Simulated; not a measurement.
## Nudged elastic band run: Mg8O8F, charge -1

input.yaml

```yaml
crystal:
  lattice:
    - [0.0, 4.226, 4.226]
    - [4.226, 0.0, 4.226]
    - [4.226, 4.226, 0.0]
  atoms:
    - { symbol: Mg, position: [0.00354616, -0.00083473, -0.00118515] }
    - { symbol: O, position: [0.20093007, 0.26667817, 0.26635264] }
    - { symbol: Mg, position: [-0.00372615, 0.00936895, 0.49734452] }
    - { symbol: O, position: [0.24995101, 0.24836642, 0.75100232] }
    - { symbol: Mg, position: [-0.00372683, 0.49767827, 0.0090422] }
    - { symbol: O, position: [0.24995278, 0.75133931, 0.24802275] }
    - { symbol: Mg, position: [-0.00372615, 0.49767113, 0.49733031] }
    - { symbol: O, position: [0.24995128, 0.75134641, 0.75101285] }
    - { symbol: Mg, position: [0.4977061, -0.00084854, -0.0011943] }
    - { symbol: O, position: [0.76530398, 0.26666607, 0.26633368] }
    - { symbol: Mg, position: [0.49770516, -0.00085919, 0.50469143] }
    - { symbol: O, position: [0.76529087, 0.26666256, 0.70204073] }
    - { symbol: Mg, position: [0.49770219, 0.50505843, -0.00121418] }
    - { symbol: O, position: [0.7652794, 0.70239826, 0.26632316] }
    - { symbol: Mg, position: [0.50800914, 0.4976631, 0.49732579] }
    - { symbol: O, position: [0.74694278, 0.75135463, 0.75101548] }
    - { symbol: F, position: [0.62413453, 0.12565453, 0.12528398] }
total_charge: -1
basis:
  ecutwfc: 420.0
kpoints:
  mp_grid: { grid: [2, 2, 2] }
hamiltonian:
  xc: pbe
  pseudopotentials: { kind: paw, paw: { folder: soft_1 } }
scf:
  occupations: { method: fermi_dirac, width: 0.02 }
  lower_state_search: "off"
neb:
  images: 3
  f_tol: 0.05
  initial_path: idpp
  max_iterations: 77
  optimiser: fire
  final_atoms:
    - { symbol: Mg, position: [0.00178402, 0.00072522, -0.00517768] }
    - { symbol: O, position: [0.24959582, 0.2487121, 0.25134621] }
    - { symbol: Mg, position: [0.00178619, 0.00066336, 0.50065492] }
    - { symbol: O, position: [0.24957649, 0.24864741, 0.74864024] }
    - { symbol: Mg, position: [-0.00888391, 0.50238319, 0.00237542] }
    - { symbol: O, position: [0.29836572, 0.73335221, 0.23334524] }
    - { symbol: Mg, position: [0.00178376, 0.4948313, 0.50071631] }
    - { symbol: O, position: [0.24959557, 0.75135373, 0.74870486] }
    - { symbol: Mg, position: [0.5032984, -0.00968191, 0.00228612] }
    - { symbol: O, position: [0.73429556, 0.29730734, 0.23337302] }
    - { symbol: Mg, position: [0.4959746, 0.00067267, 0.50066433] }
    - { symbol: O, position: [0.75232693, 0.2486676, 0.74866063] }
    - { symbol: Mg, position: [0.50337218, 0.50242402, 0.00241643] }
    - { symbol: O, position: [0.73416614, 0.73331697, 0.23331041] }
    - { symbol: Mg, position: [0.50329781, 0.50229313, 0.49031192] }
    - { symbol: O, position: [0.73429592, 0.73338061, 0.79729891] }
    - { symbol: F, position: [0.87533629, -0.12576669, 0.37422446] }
  order_check: true
```

Launched with:

```bash
$ dft run input.yaml --threads 1 --pin off --max-ram 3072MiB --backend cpu --events-out ev --progress --plain --runs-dir out
```

Output, in part (warnings, iteration lines):

```
NEB end point (image 0): max|allowed force component| = 9.132e-3 eV/Å (the criterion of neb.relax_end_points is 1.000e-2)
NEB end point (image 4): max|allowed force component| = 2.786e-2 eV/Å (the criterion of neb.relax_end_points is 1.000e-2)
NEB iter   1: max|band force component| = 9.671e0 eV/Å  barrier→ = 4.7847 eV  barrier← = 4.7845 eV  Δτ_max = 0.1852 Å  (49 SCF iters)
NEB iter   2: max|band force component| = 2.445e0 eV/Å  barrier→ = 2.9081 eV  barrier← = 2.9079 eV  Δτ_max = 0.0428 Å  (23 SCF iters)
NEB iter   3: max|band force component| = 1.252e0 eV/Å  barrier→ = 2.4582 eV  barrier← = 2.4579 eV  Δτ_max = 0.0445 Å  (20 SCF iters)
NEB iter   4: max|band force component| = 2.371e0 eV/Å  barrier→ = 2.1887 eV  barrier← = 2.1885 eV  Δτ_max = 0.0548 Å  (20 SCF iters)
NEB iter   5: max|band force component| = 1.414e0 eV/Å  barrier→ = 1.8885 eV  barrier← = 1.8883 eV  Δτ_max = 0.0251 Å  (19 SCF iters)
NEB iter   6: max|band force component| = 6.200e-1 eV/Å  barrier→ = 1.8103 eV  barrier← = 1.8101 eV  Δτ_max = 0.0249 Å  (19 SCF iters)
NEB iter   7: max|band force component| = 1.222e0 eV/Å  barrier→ = 1.8084 eV  barrier← = 1.8082 eV  Δτ_max = 0.0054 Å  (19 SCF iters)
NEB iter   8: max|band force component| = 9.441e-1 eV/Å  barrier→ = 1.7931 eV  barrier← = 1.7929 eV  Δτ_max = 0.0095 Å  (18 SCF iters)
[... lines left out ...]
NEB iter  77: max|band force component| = 4.297e-1 eV/Å  barrier→ = 1.5244 eV  barrier← = 1.5242 eV  CI = image 2  Δτ_max = 0.0027 Å  (18 SCF iters)
Error: NEB band did not converge after 77 iterations: max|band force component| = 4.30e-1 eV/Å (threshold 5.0e-2); raise `neb.max_iterations` in a new run, which can start from the last band evaluated (`neb.initial_path`, with `crystal.atoms` and `neb.final_atoms` set to its first and last images), …
```

The run ended unconverged. The band force fell under the threshold earlier too, but the program's further tests of the path sent the band on. The band didn't meet its force threshold, so its energies are provisional: the largest band force was still 0.43 eV/Å, and over the last iterations the top moved between 1.52 and 1.56 eV. Limits of this set-up: coarse k mesh, charged cell in a uniform background, uncorrected.

Final band (atoms are numbered from 1 in the order of the input):

```csv
image,path coordinate (Å),energy (eV),Mg9–F17 (Å),Mg13–F17 (Å),Mg3–F17 (Å)
0,0.00,0.00,1.85,1.85,3.50
1,0.76,0.54,1.98,1.95,3.06
2,1.53,1.52,2.52,2.42,2.43
3,2.30,0.54,3.11,3.05,1.96
4,3.05,0.00,3.50,3.50,1.85
```

Run time: 18 min on 1 thread of Arm Neoverse V2 (shared host), peak memory 0.58 GiB.
